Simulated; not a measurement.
# TiHCl (triplet): B3LYP, wB97M-V, B2PLYP, PBE-QIDH over vertical spin and charge gaps and displaced geometries, def2-SVP

How well do these functionals follow the top wave-function level for TiHCl (triplet) over vertical spin and charge gaps and displaced geometries?

Program: an electronic-structure code, Gaussian basis. Level of theory: def2-SVP, all electrons in the functionals, frozen cores in the correlation of double hybrids and RPA. These are calculated values, not measurements.

To be run: B3LYP, wB97M-V, B2PLYP, PBE-QIDH, at charge 0, triplet; charge 0, singlet; charge 0, quintet; charge 1, doublet; charge 1, quartet; displaced geometry v1; displaced geometry v2 (not every functional at every point).

32 further runs of the same task are left out: 8 for a known fault of the program, 12 that didn't finish, 12 set aside as unsound or not needed. Runs told in other sessions of the task aren't counted.

**1. The geometry**

The geometry is a PBE0/def2-TZVP stationary point (not a proven minimum).

3 atoms, charge 0, spin multiplicity 3.

Atoms are counted from 1 here; the program's logs count them from 0.

Bond lengths: Ti1–Cl2 2.255 Å, Ti1–H3 1.805 Å. Angles: Cl2–Ti1–H3 180.0°.

No dispersion term is added; wB97M-V holds VV10 nonlocal correlation. B3LYP takes the VWN-RPA correlation.

The geometry shown and the zero of energy belong to the point charge 0, triplet. The yardstick, UCCSD(T), and other wave-function levels (R restricted, U unrestricted, valence and pair active spaces) come from earlier runs.

**2. B3LYP, charge 0, triplet**

Contents of in.yaml:

```yaml
crystal:
  periodic: [false, false, false]
  atoms:
    - {symbol: Ti, position_ang: [0.000000, 0.000000, 0.149900]}
    - {symbol: Cl, position_ang: [0.000000, 0.000000, -2.105000]}
    - {symbol: H, position_ang: [0.000000, 0.000000, 1.955100]}
basis:
  gaussian: {orbitals: def2-SVP}
magnetization: {spin_polarized: true, initial_magnetization: 2}
hamiltonian: {xc: {name: B3LYP}}
```

The run is started by

```bash
$ dft run in.yaml --threads 1 --pin off --events-out ev --progress --plain --max-ram 2393MiB
```

Standard output:

```text
Functional definition: B3LYP
  name "B3LYP"
  cite "Stephens, Devlin, Chabalowski & Frisch, J. Phys. Chem. 98, 11623 (1994) doi:10.1021/j100096a001"
  cite "Becke, Phys. Rev. A 38, 3098 (1988) doi:10.1103/PhysRevA.38.3098"
  cite "Lee, Yang & Parr, Phys. Rev. B 37, 785 (1988) doi:10.1103/PhysRevB.37.785"
  cite "Vosko, Wilk & Nusair, Can. J. Phys. 58, 1200 (1980) doi:10.1139/p80-159"
  parameter a0 = 0.2
  parameter ax = 0.72
  parameter ac = 0.81
  exchange = (1 - a0 - ax)*slater_x + ax*b88_x + a0*exact_x
  correlation = (1 - ac)*vwn_rpa_c + ac*lyp_c
561 factors; integrals over basis functions are off by at most 1.7e-3 eV
mean field evaluation 1: about -35645.3512 eV, gradient 1.3e1 eV
mean field evaluation 2: about -35645.6920 eV, gradient 1.3e1 eV
mean field evaluation 4: about -35646.8006 eV, gradient 1.6e0 eV
mean field evaluation 8: about -35647.2164 eV, gradient 7.4e-1 eV
mean field evaluation 16: about -35647.2776 eV, gradient 7.8e-3 eV
mean field evaluation 32: about -35647.2926 eV, gradient 4.0e-1 eV
mean field evaluation 64: about -35647.6466 eV, gradient 6.4e-1 eV
mean field -35647.65483746 eV, -1310.0271524285 hartree, gradient 5.5e-7 eV, S^2 2.008064; 4 other end points of the search recorded, 0 dependent functions left out
reference -35647.65508877 eV, -1310.0271616638 hartree; 21, 19 occupied and 33, 35 virtual orbitals, 561 factors
Total energy: -35647.65508877 eV, -1310.0271616638 hartree
```

Run time: 12 s. Hardware: 1 thread of Arm Neoverse V1, shared host.

From the report: ⟨S²⟩ of the determinant 2.008 (pure triplet: 2.00).

**3. B3LYP, charge 0, singlet**

in.yaml: that of step 2 with these lines changed.

```diff
@@ -8,3 +8,3 @@
   gaussian: {orbitals: def2-SVP}
-magnetization: {spin_polarized: true, initial_magnetization: 2}
+magnetization: {spin_polarized: true, initial_magnetization: 0}
 hamiltonian: {xc: {name: B3LYP}}
```

The command is unchanged.

Standard output (excerpt; [...] marks lines left out):

```text
Functional definition: B3LYP
  name "B3LYP"
  cite "Stephens, Devlin, Chabalowski & Frisch, J. Phys. Chem. 98, 11623 (1994) doi:10.1021/j100096a001"
  cite "Becke, Phys. Rev. A 38, 3098 (1988) doi:10.1103/PhysRevA.38.3098"
  cite "Lee, Yang & Parr, Phys. Rev. B 37, 785 (1988) doi:10.1103/PhysRevB.37.785"
  cite "Vosko, Wilk & Nusair, Can. J. Phys. 58, 1200 (1980) doi:10.1139/p80-159"
[...]
561 factors; integrals over basis functions are off by at most 1.7e-3 eV
[...]
mean field -35647.24963334 eV, -1310.0122614518 hartree, gradient 5.3e-7 eV, S^2 0.997523; 3 other end points of the search recorded, 0 dependent functions left out
reference -35647.24988622 eV, -1310.0122707449 hartree; 20, 20 occupied and 34, 34 virtual orbitals, 561 factors
Total energy: -35647.24988622 eV, -1310.0122707449 hartree
```

It took 11 s on 1 thread of Arm Neoverse V1, shared host.

From the report: ⟨S²⟩ of the determinant 0.998 (pure singlet: 0.00). The determinant of B3LYP (⟨S²⟩ 1.00) is far from a pure spin state, so its energy mixes those of several spin states; that is harmless only where they are near-degenerate.

From charge 0, triplet: +9.3 kcal/mol.

**4. B3LYP, charge 0, quintet**

in.yaml: that of step 3 with these lines changed.

```diff
@@ -8,3 +8,3 @@
   gaussian: {orbitals: def2-SVP}
-magnetization: {spin_polarized: true, initial_magnetization: 0}
+magnetization: {spin_polarized: true, initial_magnetization: 4}
 hamiltonian: {xc: {name: B3LYP}}
```

Launched as before.

Standard output (excerpt; [...] marks lines left out):

```text
Functional definition: B3LYP
  name "B3LYP"
  cite "Stephens, Devlin, Chabalowski & Frisch, J. Phys. Chem. 98, 11623 (1994) doi:10.1021/j100096a001"
  cite "Becke, Phys. Rev. A 38, 3098 (1988) doi:10.1103/PhysRevA.38.3098"
  cite "Lee, Yang & Parr, Phys. Rev. B 37, 785 (1988) doi:10.1103/PhysRevB.37.785"
  cite "Vosko, Wilk & Nusair, Can. J. Phys. 58, 1200 (1980) doi:10.1139/p80-159"
[...]
561 factors; integrals over basis functions are off by at most 1.7e-3 eV
[...]
mean field -35644.53918865 eV, -1309.9126544465 hartree, gradient 1.3e-5 eV, S^2 6.002709; 11 other end points of the search recorded, 0 dependent functions left out
reference -35644.53943170 eV, -1309.9126633783 hartree; 22, 18 occupied and 32, 36 virtual orbitals, 561 factors
Total energy: -35644.53943170 eV, -1309.9126633783 hartree
```

Wall time 19 s (1 thread of Arm Neoverse V1, shared host).

From the report: ⟨S²⟩ of the determinant 6.003 (pure quintet: 6.00).

From charge 0, triplet: +71.8 kcal/mol.

**5. B3LYP, charge 1, doublet**

in.yaml: that of step 4 with these lines changed.

```diff
@@ -8,3 +8,4 @@
   gaussian: {orbitals: def2-SVP}
-magnetization: {spin_polarized: true, initial_magnetization: 4}
+total_charge: 1
+magnetization: {spin_polarized: true, initial_magnetization: 1}
 hamiltonian: {xc: {name: B3LYP}}
```

Same command.

Standard output (excerpt; [...] marks lines left out):

```text
Functional definition: B3LYP
  name "B3LYP"
  cite "Stephens, Devlin, Chabalowski & Frisch, J. Phys. Chem. 98, 11623 (1994) doi:10.1021/j100096a001"
  cite "Becke, Phys. Rev. A 38, 3098 (1988) doi:10.1103/PhysRevA.38.3098"
  cite "Lee, Yang & Parr, Phys. Rev. B 37, 785 (1988) doi:10.1103/PhysRevB.37.785"
  cite "Vosko, Wilk & Nusair, Can. J. Phys. 58, 1200 (1980) doi:10.1139/p80-159"
[...]
561 factors; integrals over basis functions are off by at most 1.7e-3 eV
[...]
mean field -35639.25946838 eV, -1309.7186283052 hartree, gradient 2.7e-5 eV, S^2 0.807070; 7 other end points of the search recorded, 0 dependent functions left out
reference -35639.25978089 eV, -1309.7186397898 hartree; 20, 19 occupied and 34, 35 virtual orbitals, 561 factors
Total energy: -35639.25978089 eV, -1309.7186397898 hartree
```

Wall time 11 s (1 thread of Arm Neoverse V1, shared host).

From the report: ⟨S²⟩ of the determinant 0.807 (pure doublet: 0.75).

From charge 0, triplet: +193.6 kcal/mol.

**6. B3LYP, charge 1, quartet**

in.yaml: that of step 5 with these lines changed.

```diff
@@ -9,3 +9,3 @@
 total_charge: 1
-magnetization: {spin_polarized: true, initial_magnetization: 1}
+magnetization: {spin_polarized: true, initial_magnetization: 3}
 hamiltonian: {xc: {name: B3LYP}}
```

Launched as before.

Standard output (excerpt; [...] marks lines left out):

```text
Functional definition: B3LYP
  name "B3LYP"
  cite "Stephens, Devlin, Chabalowski & Frisch, J. Phys. Chem. 98, 11623 (1994) doi:10.1021/j100096a001"
  cite "Becke, Phys. Rev. A 38, 3098 (1988) doi:10.1103/PhysRevA.38.3098"
  cite "Lee, Yang & Parr, Phys. Rev. B 37, 785 (1988) doi:10.1103/PhysRevB.37.785"
  cite "Vosko, Wilk & Nusair, Can. J. Phys. 58, 1200 (1980) doi:10.1139/p80-159"
[...]
561 factors; integrals over basis functions are off by at most 1.7e-3 eV
[...]
mean field -35637.89304731 eV, -1309.6684132570 hartree, gradient 7.6e-6 eV, S^2 3.754424; 13 other end points of the search recorded, 0 dependent functions left out
reference -35637.89338784 eV, -1309.6684257713 hartree; 21, 18 occupied and 33, 36 virtual orbitals, 561 factors
Total energy: -35637.89338784 eV, -1309.6684257713 hartree
```

Run time: 20 s. Hardware: 1 thread of Arm Neoverse V1, shared host.

From the report: ⟨S²⟩ of the determinant 3.754 (pure quartet: 3.75).

From charge 0, triplet: +225.1 kcal/mol.

**7. B3LYP, displaced geometry v1**

Contents of in.yaml:

```yaml
crystal:
  periodic: [false, false, false]
  atoms:
    - {symbol: Ti, position_ang: [-0.015433, -0.009008, 0.171540]}
    - {symbol: Cl, position_ang: [-0.016266, -0.025151, -2.094513]}
    - {symbol: H, position_ang: [0.031698, 0.034159, 1.922973]}
basis:
  gaussian: {orbitals: def2-SVP}
magnetization: {spin_polarized: true, initial_magnetization: 2}
hamiltonian: {xc: {name: B3LYP}}
```

Launched as before.

Standard output (excerpt; [...] marks lines left out):

```text
Functional definition: B3LYP
  name "B3LYP"
  cite "Stephens, Devlin, Chabalowski & Frisch, J. Phys. Chem. 98, 11623 (1994) doi:10.1021/j100096a001"
  cite "Becke, Phys. Rev. A 38, 3098 (1988) doi:10.1103/PhysRevA.38.3098"
  cite "Lee, Yang & Parr, Phys. Rev. B 37, 785 (1988) doi:10.1103/PhysRevB.37.785"
  cite "Vosko, Wilk & Nusair, Can. J. Phys. 58, 1200 (1980) doi:10.1139/p80-159"
[...]
561 factors; integrals over basis functions are off by at most 1.5e-3 eV
[...]
mean field -35647.64232332 eV, -1310.0266925422 hartree, gradient 7.5e-8 eV, S^2 2.007957; 7 other end points of the search recorded, 0 dependent functions left out
reference -35647.64257463 eV, -1310.0267017775 hartree; 21, 19 occupied and 33, 35 virtual orbitals, 561 factors
Total energy: -35647.64257463 eV, -1310.0267017775 hartree
```

It took 49 s on 1 thread of Arm Neoverse V1, shared host.

From the report: ⟨S²⟩ of the determinant 2.008 (pure triplet: 2.00).

From charge 0, triplet: +0.3 kcal/mol.

**8. B3LYP, displaced geometry v2**

Contents of in.yaml:

```yaml
crystal:
  periodic: [false, false, false]
  atoms:
    - {symbol: Ti, position_ang: [0.084376, 0.005225, 0.144898]}
    - {symbol: Cl, position_ang: [-0.080498, 0.013599, -2.098409]}
    - {symbol: H, position_ang: [-0.003878, -0.018825, 1.953511]}
basis:
  gaussian: {orbitals: def2-SVP}
magnetization: {spin_polarized: true, initial_magnetization: 2}
hamiltonian: {xc: {name: B3LYP}}
```

The command is unchanged.

Standard output (excerpt; [...] marks lines left out):

```text
Functional definition: B3LYP
  name "B3LYP"
  cite "Stephens, Devlin, Chabalowski & Frisch, J. Phys. Chem. 98, 11623 (1994) doi:10.1021/j100096a001"
  cite "Becke, Phys. Rev. A 38, 3098 (1988) doi:10.1103/PhysRevA.38.3098"
  cite "Lee, Yang & Parr, Phys. Rev. B 37, 785 (1988) doi:10.1103/PhysRevB.37.785"
  cite "Vosko, Wilk & Nusair, Can. J. Phys. 58, 1200 (1980) doi:10.1139/p80-159"
[...]
563 factors; integrals over basis functions are off by at most 8.4e-4 eV
[...]
mean field -35647.66223552 eV, -1310.0274243020 hartree, gradient 5.7e-6 eV, S^2 2.008112; 5 other end points of the search recorded, 0 dependent functions left out
reference -35647.66248667 eV, -1310.0274335316 hartree; 21, 19 occupied and 33, 35 virtual orbitals, 563 factors
Total energy: -35647.66248667 eV, -1310.0274335316 hartree
```

Run time: 13 s. Hardware: 1 thread of Arm Neoverse V1, shared host.

From the report: ⟨S²⟩ of the determinant 2.008 (pure triplet: 2.00).

From charge 0, triplet: -0.2 kcal/mol.

**9. wB97M-V, charge 0, triplet**

Contents of in.yaml:

```yaml
crystal:
  periodic: [false, false, false]
  atoms:
    - {symbol: Ti, position_ang: [0.000000, 0.000000, 0.149900]}
    - {symbol: Cl, position_ang: [0.000000, 0.000000, -2.105000]}
    - {symbol: H, position_ang: [0.000000, 0.000000, 1.955100]}
basis:
  gaussian: {orbitals: def2-SVP}
magnetization: {spin_polarized: true, initial_magnetization: 2}
hamiltonian: {xc: {name: wB97M-V}}
output: {forces: true, orbitals: {seedname: orbitals}}
```

The command is unchanged.

Standard output (excerpt; [...] marks lines left out):

```text
Functional definition: wB97M-V
  name "wB97M-V"
  cite "Mardirossian & Head-Gordon, J. Chem. Phys. 144, 214110 (2016) doi:10.1063/1.4952647"
  cite "Becke, J. Chem. Phys. 107, 8554 (1997) doi:10.1063/1.475007"
  cite "Vydrov & Van Voorhis, J. Chem. Phys. 133, 244103 (2010) doi:10.1063/1.3521275"
  # Of w^i u^j: cxij and so on, Table III.
[...]
  gx(w, u) = 1 - cx + cx01*u + cx10*w
  gss(w, u) = css00 + css04*u^4 + css10*w + css20*w^2 + css43*w^4*u^3
  gos(w, u) = cos00 + cos10*w + (cos20 + cos21*u)*w^2 + (cos60 + cos61*u)*w^6
[...]
      + integral(e_c_pw_mod_opposite_spin*gos(b97_w_opposite, b97_u_opposite)) + vv10(b, c)
561 factors; integrals over basis functions are off by at most 1.7e-3 eV
117 factors; integrals over basis functions are off by at most 2.4e-4 eV
[...]
mean field -35644.53487256 eV, -1309.9124958330 hartree, gradient 1.9e-7 eV, S^2 2.003526; 4 other end points of the search recorded, 0 dependent functions left out
[...]
reference -35644.53494689 eV, -1309.9124985648 hartree; 21, 19 occupied and 33, 35 virtual orbitals, 561 factors
Total energy: -35644.53494689 eV, -1309.9124985648 hartree
Atom 0 at     0.000000     0.000000     0.149900 Å, force    -0.000000    -0.000000    -0.040872 eV/Å
Atom 1 at     0.000000     0.000000    -2.105000 Å, force    -0.000000     0.000000    -0.008279 eV/Å
Atom 2 at     0.000000     0.000000     1.955100 Å, force     0.000000     0.000000     0.049151 eV/Å
Dipole moment:    -0.000000    -0.000000     0.085151 e Å
```

It took 79 s on 1 thread of Arm Neoverse V1, shared host; peak memory 0.29 GiB.

From the report: ⟨S²⟩ of the determinant 2.004 (pure triplet: 2.00).

**10. wB97M-V, charge 0, singlet**

in.yaml: that of step 9 with these lines changed.

```diff
@@ -8,3 +8,3 @@
   gaussian: {orbitals: def2-SVP}
-magnetization: {spin_polarized: true, initial_magnetization: 2}
+magnetization: {spin_polarized: true, initial_magnetization: 0}
 hamiltonian: {xc: {name: wB97M-V}}
```

The command is unchanged.

Standard output (excerpt; [...] marks lines left out):

```text
Functional definition: wB97M-V
  name "wB97M-V"
  cite "Mardirossian & Head-Gordon, J. Chem. Phys. 144, 214110 (2016) doi:10.1063/1.4952647"
  cite "Becke, J. Chem. Phys. 107, 8554 (1997) doi:10.1063/1.475007"
  cite "Vydrov & Van Voorhis, J. Chem. Phys. 133, 244103 (2010) doi:10.1063/1.3521275"
  # Of w^i u^j: cxij and so on, Table III.
[...]
  gx(w, u) = 1 - cx + cx01*u + cx10*w
  gss(w, u) = css00 + css04*u^4 + css10*w + css20*w^2 + css43*w^4*u^3
  gos(w, u) = cos00 + cos10*w + (cos20 + cos21*u)*w^2 + (cos60 + cos61*u)*w^6
[...]
      + integral(e_c_pw_mod_opposite_spin*gos(b97_w_opposite, b97_u_opposite)) + vv10(b, c)
561 factors; integrals over basis functions are off by at most 1.7e-3 eV
117 factors; integrals over basis functions are off by at most 2.4e-4 eV
[...]
mean field -35644.15580163 eV, -1309.8985652335 hartree, gradient 3.5e-7 eV, S^2 0.996501; 6 other end points of the search recorded, 0 dependent functions left out
[...]
reference -35644.15587687 eV, -1309.8985679985 hartree; 20, 20 occupied and 34, 34 virtual orbitals, 561 factors
Total energy: -35644.15587687 eV, -1309.8985679985 hartree
Atom 0 at     0.000000     0.000000     0.149900 Å, force     0.000000    -0.000000    -0.028069 eV/Å
Atom 1 at     0.000000     0.000000    -2.105000 Å, force    -0.000000     0.000000     0.026665 eV/Å
Atom 2 at     0.000000     0.000000     1.955100 Å, force     0.000000     0.000000     0.001404 eV/Å
Dipole moment:    -0.000000    -0.000000     0.085908 e Å
```

Wall time 2.4 min (1 thread of Arm Neoverse V1, shared host); peak memory 0.29 GiB.

From the report: ⟨S²⟩ of the determinant 0.997 (pure singlet: 0.00). The determinant of wB97M-V (⟨S²⟩ 1.00) is far from a pure spin state, so its energy mixes those of several spin states; that is harmless only where they are near-degenerate.

From charge 0, triplet: +8.7 kcal/mol.

**11. wB97M-V, charge 0, quintet**

in.yaml: that of step 10 with these lines changed.

```diff
@@ -8,3 +8,3 @@
   gaussian: {orbitals: def2-SVP}
-magnetization: {spin_polarized: true, initial_magnetization: 0}
+magnetization: {spin_polarized: true, initial_magnetization: 4}
 hamiltonian: {xc: {name: wB97M-V}}
```

Launched as before.

Standard output (excerpt; [...] marks lines left out):

```text
Functional definition: wB97M-V
  name "wB97M-V"
  cite "Mardirossian & Head-Gordon, J. Chem. Phys. 144, 214110 (2016) doi:10.1063/1.4952647"
  cite "Becke, J. Chem. Phys. 107, 8554 (1997) doi:10.1063/1.475007"
  cite "Vydrov & Van Voorhis, J. Chem. Phys. 133, 244103 (2010) doi:10.1063/1.3521275"
  # Of w^i u^j: cxij and so on, Table III.
[...]
  gx(w, u) = 1 - cx + cx01*u + cx10*w
  gss(w, u) = css00 + css04*u^4 + css10*w + css20*w^2 + css43*w^4*u^3
  gos(w, u) = cos00 + cos10*w + (cos20 + cos21*u)*w^2 + (cos60 + cos61*u)*w^6
[...]
      + integral(e_c_pw_mod_opposite_spin*gos(b97_w_opposite, b97_u_opposite)) + vv10(b, c)
561 factors; integrals over basis functions are off by at most 1.7e-3 eV
117 factors; integrals over basis functions are off by at most 2.4e-4 eV
[...]
mean field -35641.17815772 eV, -1309.7891388379 hartree, gradient 5.4e-6 eV, S^2 6.001610; 7 other end points of the search recorded, 0 dependent functions left out
[...]
reference -35641.17822244 eV, -1309.7891412163 hartree; 22, 18 occupied and 32, 36 virtual orbitals, 561 factors
Total energy: -35641.17822244 eV, -1309.7891412163 hartree
Atom 0 at     0.000000     0.000000     0.149900 Å, force    -0.000004     0.000001    -1.120036 eV/Å
Atom 1 at     0.000000     0.000000    -2.105000 Å, force     0.000002    -0.000001    -0.267056 eV/Å
Atom 2 at     0.000000     0.000000     1.955100 Å, force     0.000003     0.000001     1.387092 eV/Å
Dipole moment:     0.000002     0.000000     1.156512 e Å
```

Wall time 64 s (1 thread of Arm Neoverse V1, shared host); peak memory 0.29 GiB.

From the report: ⟨S²⟩ of the determinant 6.002 (pure quintet: 6.00).

From charge 0, triplet: +77.4 kcal/mol.

**12. wB97M-V, charge 1, doublet**

in.yaml: that of step 11 with these lines changed.

```diff
@@ -8,3 +8,4 @@
   gaussian: {orbitals: def2-SVP}
-magnetization: {spin_polarized: true, initial_magnetization: 4}
+total_charge: 1
+magnetization: {spin_polarized: true, initial_magnetization: 1}
 hamiltonian: {xc: {name: wB97M-V}}
```

Launched as before.

Standard output (excerpt; [...] marks lines left out):

```text
Functional definition: wB97M-V
  name "wB97M-V"
  cite "Mardirossian & Head-Gordon, J. Chem. Phys. 144, 214110 (2016) doi:10.1063/1.4952647"
  cite "Becke, J. Chem. Phys. 107, 8554 (1997) doi:10.1063/1.475007"
  cite "Vydrov & Van Voorhis, J. Chem. Phys. 133, 244103 (2010) doi:10.1063/1.3521275"
  # Of w^i u^j: cxij and so on, Table III.
[...]
  gx(w, u) = 1 - cx + cx01*u + cx10*w
  gss(w, u) = css00 + css04*u^4 + css10*w + css20*w^2 + css43*w^4*u^3
  gos(w, u) = cos00 + cos10*w + (cos20 + cos21*u)*w^2 + (cos60 + cos61*u)*w^6
[...]
      + integral(e_c_pw_mod_opposite_spin*gos(b97_w_opposite, b97_u_opposite)) + vv10(b, c)
561 factors; integrals over basis functions are off by at most 1.7e-3 eV
117 factors; integrals over basis functions are off by at most 2.4e-4 eV
[...]
mean field -35636.11083811 eV, -1309.6029182769 hartree, gradient 1.2e-5 eV, S^2 0.798374; 3 other end points of the search recorded, 0 dependent functions left out
[...]
reference -35636.11095801 eV, -1309.6029226831 hartree; 20, 19 occupied and 34, 35 virtual orbitals, 561 factors
Total energy: -35636.11095801 eV, -1309.6029226831 hartree
Atom 0 at     0.000000     0.000000     0.149900 Å, force    -0.000000    -0.000000    -0.337739 eV/Å
Atom 1 at     0.000000     0.000000    -2.105000 Å, force     0.000000     0.000000     1.401081 eV/Å
Atom 2 at     0.000000     0.000000     1.955100 Å, force     0.000000     0.000000    -1.063341 eV/Å
Dipole moment:    -0.000000    -0.000000     0.885543 e Å
```

Wall time 23 s (1 thread of Arm Neoverse V1, shared host); peak memory 0.28 GiB.

From the report: ⟨S²⟩ of the determinant 0.798 (pure doublet: 0.75).

From charge 0, triplet: +194.3 kcal/mol.

**13. wB97M-V, charge 1, quartet**

in.yaml: that of step 12 with these lines changed.

```diff
@@ -9,3 +9,3 @@
 total_charge: 1
-magnetization: {spin_polarized: true, initial_magnetization: 1}
+magnetization: {spin_polarized: true, initial_magnetization: 3}
 hamiltonian: {xc: {name: wB97M-V}}
```

The command is unchanged.

Standard output (excerpt; [...] marks lines left out):

```text
Functional definition: wB97M-V
  name "wB97M-V"
  cite "Mardirossian & Head-Gordon, J. Chem. Phys. 144, 214110 (2016) doi:10.1063/1.4952647"
  cite "Becke, J. Chem. Phys. 107, 8554 (1997) doi:10.1063/1.475007"
  cite "Vydrov & Van Voorhis, J. Chem. Phys. 133, 244103 (2010) doi:10.1063/1.3521275"
  # Of w^i u^j: cxij and so on, Table III.
[...]
  gx(w, u) = 1 - cx + cx01*u + cx10*w
  gss(w, u) = css00 + css04*u^4 + css10*w + css20*w^2 + css43*w^4*u^3
  gos(w, u) = cos00 + cos10*w + (cos20 + cos21*u)*w^2 + (cos60 + cos61*u)*w^6
[...]
      + integral(e_c_pw_mod_opposite_spin*gos(b97_w_opposite, b97_u_opposite)) + vv10(b, c)
561 factors; integrals over basis functions are off by at most 1.7e-3 eV
117 factors; integrals over basis functions are off by at most 2.4e-4 eV
[...]
mean field -35634.67026308 eV, -1309.5499781211 hartree, gradient 3.1e-7 eV, S^2 3.753905; 8 other end points of the search recorded, 0 dependent functions left out
[...]
reference -35634.67038908 eV, -1309.5499827514 hartree; 21, 18 occupied and 33, 36 virtual orbitals, 561 factors
Total energy: -35634.67038908 eV, -1309.5499827514 hartree
Atom 0 at     0.000000     0.000000     0.149900 Å, force     0.000002     0.000000    -2.517535 eV/Å
Atom 1 at     0.000000     0.000000    -2.105000 Å, force    -0.000001    -0.000000     0.756371 eV/Å
Atom 2 at     0.000000     0.000000     1.955100 Å, force    -0.000001     0.000000     1.761165 eV/Å
Dipole moment:     0.000001     0.000000     1.714130 e Å
```

It took 2.4 min on 1 thread of Arm Neoverse V1, shared host; peak memory 0.3 GiB.

From the report: ⟨S²⟩ of the determinant 3.754 (pure quartet: 3.75).

From charge 0, triplet: +227.5 kcal/mol.

(Continued in part 2 of 2.)
